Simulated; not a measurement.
# C₂H₅BS: a spread of methods and bases, part 2 of 2

Gaussian basis; the settings change from run to run. Earlier steps stand in the parts before.

## Step 7: SPW92/def2-mTZVPP

This run has density fitting with def2-universal-jkfit, a grid of angular degree 11, high accuracy.

Input file in.yaml:

```yaml
crystal:
  periodic: [false, false, false]
  atoms:
    - {symbol: B, position_ang: [-0.398111, 0.508221, -0.454724]}
    - {symbol: C, position_ang: [1.130607, 0.462986, -0.098004]}
    - {symbol: S, position_ang: [0.830828, -1.041577, 0.900370]}
    - {symbol: C, position_ang: [-0.888400, -0.752867, 0.342489]}
    - {symbol: H, position_ang: [-1.010114, 1.276144, -1.140216]}
    - {symbol: H, position_ang: [1.809612, 0.309103, -0.942322]}
    - {symbol: H, position_ang: [1.507683, 1.311385, 0.481264]}
    - {symbol: H, position_ang: [-1.302212, -1.564832, -0.263375]}
    - {symbol: H, position_ang: [-1.591394, -0.554862, 1.157420]}
basis:
  gaussian: {orbitals: def2-mTZVPP, fitting: {mean_field: def2-universal-jkfit}, final_grid: {core_spheres: 5, valence_spheres: 4, degree: 11}}
hamiltonian: {xc: {name: SPW92}}
accuracy: high
```

Command:

```bash
dft run in.yaml --threads 2 --pin off --events-out ev --progress --plain --max-ram 4352MiB
```

The log of the run:

```text
Functional definition: SPW92
  name "SPW92"
  cite "Dirac, Proc. Camb. Phil. Soc. 26, 376 (1930) doi:10.1017/S0305004100016108"
  cite "Slater, Phys. Rev. 81, 385 (1951) doi:10.1103/PhysRev.81.385"
  cite "Perdew & Wang, Phys. Rev. B 45, 13244 (1992) doi:10.1103/PhysRevB.45.13244"
  exchange = slater_x
  correlation = pw_c
443 factors; integrals over basis functions are off by at most 2.3e-1 eV
mean field evaluation 1: about -13588.3904 eV, gradient 7.6e1 eV
mean field evaluation 2: about -13558.3054 eV, gradient 1.2e2 eV
mean field evaluation 4: about -13601.6592 eV, gradient 6.5e0 eV
mean field evaluation 8: about -13601.8233 eV, gradient 9.1e-1 eV
mean field evaluation 16: about -13601.8255 eV, gradient 7.2e-4 eV
mean field -13601.82546694 eV, -499.8578662616 hartree, gradient 2.8e-8 eV, S^2 0.000000; 0 other end points of the search recorded, 0 dependent functions left out
reference -13601.82547051 eV, -499.8578663928 hartree; 19, 19 occupied and 90, 90 virtual orbitals, 443 factors
Total energy: -13601.82547051 eV, -499.8578663928 hartree
```

It took 0.45 s on 2 threads of Arm Neoverse V2, shared host.

## Step 8: BLYP/cc-pVDZ

Set apart from the defaults: atoms shaken by 0.08 Å.

Input file in.yaml:

```yaml
crystal:
  periodic: [false, false, false]
  atoms:
    - {symbol: B, position_ang: [-0.515822, 0.518468, -0.626070]}
    - {symbol: C, position_ang: [1.229960, 0.418786, -0.066608]}
    - {symbol: S, position_ang: [0.866709, -0.990096, 0.920658]}
    - {symbol: C, position_ang: [-0.882433, -0.746504, 0.368395]}
    - {symbol: H, position_ang: [-0.956095, 1.330221, -1.309946]}
    - {symbol: H, position_ang: [1.902167, 0.189117, -0.808369]}
    - {symbol: H, position_ang: [1.395525, 1.291104, 0.474594]}
    - {symbol: H, position_ang: [-1.230523, -1.618454, -0.233001]}
    - {symbol: H, position_ang: [-1.463188, -0.597641, 1.089394]}
basis:
  gaussian: {orbitals: cc-pVDZ}
hamiltonian: {xc: {name: BLYP}}
output: {forces: true}
```

Same command.

The log of the run (excerpt; [...] marks lines left out):

```text
Functional definition: BLYP
  name "BLYP"
  cite "Becke, Phys. Rev. A 38, 3098 (1988) doi:10.1103/PhysRevA.38.3098"
  cite "Lee, Yang & Parr, Phys. Rev. B 37, 785 (1988) doi:10.1103/PhysRevB.37.785"
[...]
1055 factors; their error is unknown
[...]
mean field -13662.68127239 eV, -502.0942758623 hartree, gradient 2.7e-5 eV, S^2 0.000000; 0 other end points of the search recorded, 0 dependent functions left out
[...]
reference -13662.68157195 eV, -502.0942868711 hartree; 19, 19 occupied and 66, 66 virtual orbitals, 1055 factors
Total energy: -13662.68157195 eV, -502.0942868711 hartree
Atom 0 at    -0.515822     0.518468    -0.626070 Å, force     3.737103    -1.966262     2.951502 eV/Å
Atom 1 at     1.229960     0.418786    -0.066608 Å, force    -4.712558     0.224062    -1.505175 eV/Å
Atom 2 at     0.866709    -0.990096     0.920658 Å, force    -0.362325    -1.714358     1.464713 eV/Å
Atom 3 at    -0.882433    -0.746504     0.368395 Å, force     5.086701    -0.821492    -7.802308 eV/Å
Atom 4 at    -0.956095     1.330221    -1.309946 Å, force    -0.986074     0.800846    -0.940460 eV/Å
Atom 5 at     1.902167     0.189117    -0.808369 Å, force     2.309902    -0.158568    -2.263715 eV/Å
Atom 6 at     1.395525     1.291104     0.474594 Å, force     0.899029     2.248326     1.242044 eV/Å
Atom 7 at    -1.230523    -1.618454    -0.233001 Å, force    -0.177130    -0.033931     0.063814 eV/Å
Atom 8 at    -1.463188    -0.597641     1.089394 Å, force    -5.794648     1.421378     6.789584 eV/Å
Dipole moment:    -0.265781     0.191158    -0.219901 e Å
```

It took 1.2 s on 2 threads of Arm Neoverse V2, shared host.

Largest force 9.350 eV/Å, dipole 1.89 D.

## Step 9: B97/6-31G

This run has multiplicity 3, atoms shaken by 0.15 Å, relativity set to none.

Input file in.yaml:

```yaml
crystal:
  periodic: [false, false, false]
  atoms:
    - {symbol: B, position_ang: [-0.268852, 0.650695, -0.486908]}
    - {symbol: C, position_ang: [1.199484, 0.446139, -0.094789]}
    - {symbol: S, position_ang: [1.109862, -1.079055, 0.798972]}
    - {symbol: C, position_ang: [-0.890590, -0.664607, 0.446290]}
    - {symbol: H, position_ang: [-0.902264, 1.153764, -0.683008]}
    - {symbol: H, position_ang: [1.862023, 0.228818, -0.676640]}
    - {symbol: H, position_ang: [1.732257, 1.370269, 0.300348]}
    - {symbol: H, position_ang: [-1.388274, -1.506894, -0.387807]}
    - {symbol: H, position_ang: [-1.734599, -0.626430, 0.917166]}
basis:
  gaussian: {orbitals: 6-31G}
magnetization: {spin_polarized: true, initial_magnetization: 2}
hamiltonian: {xc: {name: B97}, pseudopotentials: {relativity: none}}
output: {forces: true}
```

Launched as before.

The log of the run (excerpt; [...] marks lines left out):

```text
Functional definition: B97
  name "B97"
  cite "Becke, J. Chem. Phys. 107, 8554 (1997) doi:10.1063/1.475007"
[...]
      + integral(e_c_pw_opposite_spin*poly(b97_u_opposite, cos0, cos1, cos2))
680 factors; integrals over basis functions are off by at most 2.1e-4 eV
[...]
mean field -13652.07331497 eV, -501.7044406175 hartree, gradient 1.3e-5 eV, S^2 2.004249; 6 other end points of the search recorded, 0 dependent functions left out
[...]
reference -13652.07333472 eV, -501.7044413433 hartree; 20, 18 occupied and 30, 32 virtual orbitals, 680 factors
Total energy: -13652.07333472 eV, -501.7044413433 hartree
Atom 0 at    -0.268852     0.650695    -0.486908 Å, force    14.574839   -17.187320     8.918984 eV/Å
Atom 1 at     1.199484     0.446139    -0.094789 Å, force    -5.319503     4.942812     5.167962 eV/Å
Atom 2 at     1.109862    -1.079055     0.798972 Å, force     2.172391    -2.377669     2.213917 eV/Å
Atom 3 at    -0.890590    -0.664607     0.446290 Å, force     1.809275    -0.146497    -8.061329 eV/Å
Atom 4 at    -0.902264     1.153764    -0.683008 Å, force   -17.255232    15.847443    -6.874576 eV/Å
Atom 5 at     1.862023     0.228818    -0.676640 Å, force     8.018532    -2.483945    -8.248693 eV/Å
Atom 6 at     1.732257     1.370269     0.300348 Å, force    -0.795765    -0.793141     0.884120 eV/Å
Atom 7 at    -1.388274    -1.506894    -0.387807 Å, force     2.375572     1.112474     1.810172 eV/Å
Atom 8 at    -1.734599    -0.626430     0.917166 Å, force    -5.580107     1.085843     4.189444 eV/Å
Dipole moment:     0.245221     0.119441    -0.073072 e Å
```

Run time: 10 s. Hardware: 2 threads of Arm Neoverse V2, shared host.

Largest force 24.416 eV/Å, dipole 1.36 D, ⟨S²⟩ 2.004.

## Step 10: CAM-B3LYP/ANO-RCC-VTZP

Set apart from the defaults: atoms shaken by 0.15 Å.

Input file in.yaml:

```yaml
crystal:
  periodic: [false, false, false]
  atoms:
    - {symbol: B, position_ang: [-0.434277, 0.767723, -0.415349]}
    - {symbol: C, position_ang: [0.804213, 0.499226, -0.022444]}
    - {symbol: S, position_ang: [1.180086, -1.191178, 1.020087]}
    - {symbol: C, position_ang: [-1.036282, -0.602394, 0.136471]}
    - {symbol: H, position_ang: [-1.155026, 1.253427, -0.930132]}
    - {symbol: H, position_ang: [2.007429, 0.158318, -0.966482]}
    - {symbol: H, position_ang: [1.238608, 1.616723, 0.379558]}
    - {symbol: H, position_ang: [-1.213087, -1.460856, -0.342807]}
    - {symbol: H, position_ang: [-1.616238, -0.671868, 1.141939]}
basis:
  gaussian: {orbitals: ANO-RCC-VTZP}
hamiltonian: {xc: {name: CAM-B3LYP}}
output: {forces: true}
```

The command is unchanged.

The log of the run (excerpt; [...] marks lines left out):

```text
Functional definition: CAM-B3LYP
  name "CAM-B3LYP"
  cite "Yanai, Tew & Handy, Chem. Phys. Lett. 393, 51 (2004) doi:10.1016/j.cplett.2004.06.011"
  cite "Iikura, Tsuneda, Yanai & Hirao, J. Chem. Phys. 115, 3540 (2001) doi:10.1063/1.1383587"
  cite "Becke, Phys. Rev. A 38, 3098 (1988) doi:10.1103/PhysRevA.38.3098"
  cite "Lee, Yang & Parr, Phys. Rev. B 37, 785 (1988) doi:10.1103/PhysRevB.37.785"
  cite "Vosko, Wilk & Nusair, Can. J. Phys. 58, 1200 (1980) doi:10.1139/p80-159"
[...]
  # Exact exchange under (alpha + beta erf(omega r))/r, Becke's under what is left of 1/r.
[...]
1327 factors; their error is unknown
404 factors; integrals over basis functions are off by at most 1.9e-5 eV
[...]
mean field -13690.48139394 eV, -503.1159114857 hartree, gradient 6.9e-5 eV, S^2 0.000000; 0 other end points of the search recorded, 0 dependent functions left out
[...]
Total energy: -13690.48155254 eV, -503.1159173141 hartree
Relativity: scalar
Atom 0 at    -0.434277     0.767723    -0.415349 Å, force    -4.331632    -5.757369     0.932345 eV/Å
Atom 1 at     0.804213     0.499226    -0.022444 Å, force    14.668327     0.590392     1.186942 eV/Å
Atom 2 at     1.180086    -1.191178     1.020087 Å, force    -3.246376     2.704863    -1.617722 eV/Å
Atom 3 at    -1.036282    -0.602394     0.136471 Å, force     0.521191     1.708554     5.389662 eV/Å
Atom 4 at    -1.155026     1.253427    -0.930132 Å, force    -3.845253     4.601278    -3.595412 eV/Å
Atom 5 at     2.007429     0.158318    -0.966482 Å, force    -3.856251     1.675736     2.176114 eV/Å
Atom 6 at     1.238608     1.616723     0.379558 Å, force    -0.395627    -3.002968    -0.371687 eV/Å
Atom 7 at    -1.213087    -1.460856    -0.342807 Å, force    -0.568551    -2.969720    -2.385136 eV/Å
Atom 8 at    -1.616238    -0.671868     1.141939 Å, force     1.054173     0.449236    -1.715105 eV/Å
Dipole moment:    -0.387503     0.319584    -0.304482 e Å
```

Wall time 15 s (2 threads of Arm Neoverse V2, shared host); peak memory 0.69 GiB.

Largest force 14.728 eV/Å, dipole 2.82 D.

## Step 11: All runs side by side

```
                 level  charge  multiplicity  geometry  functions  energy (eV)    time
      revPBE0/def2-SVP       0             3   relaxed         85   -13654.129    12 s
        BLYP/def2-SVPD       0             1   relaxed        127   -13659.144     2 s
          wB97X/6-31G*       0             1   relaxed         74   -13664.967   9.5 s
          B2PLYP/6-31G       0             1    shaken         50   -13654.053   2.3 s
    revPBE/aug-cc-pVTZ      -1             2   relaxed        303   -13664.876    98 s
     SPW92/def2-mTZVPP       0             1   relaxed        109   -13601.825  0.45 s
          BLYP/cc-pVDZ       0             1    shaken         85   -13662.682   1.2 s
             B97/6-31G       0             3    shaken         50   -13652.073    10 s
CAM-B3LYP/ANO-RCC-VTZP       0             1    shaken        194   -13690.482    15 s
```

## Step 12: Outcome

This closing draws on all 2 parts.

| quantity | value |
| --- | --- |
| runs | 9 |
| quickest | SPW92/def2-mTZVPP, 0.45 s |
| slowest | revPBE/aug-cc-pVTZ, 98 s |
| spread of total energies, same state and geometry | 63.1 eV |

What this shows: revPBE/aug-cc-pVTZ took 218 times as long as SPW92/def2-mTZVPP. The jobs differ in tasks and options as well as level. The totals spread over 63 eV; they can't be compared across methods or bases.
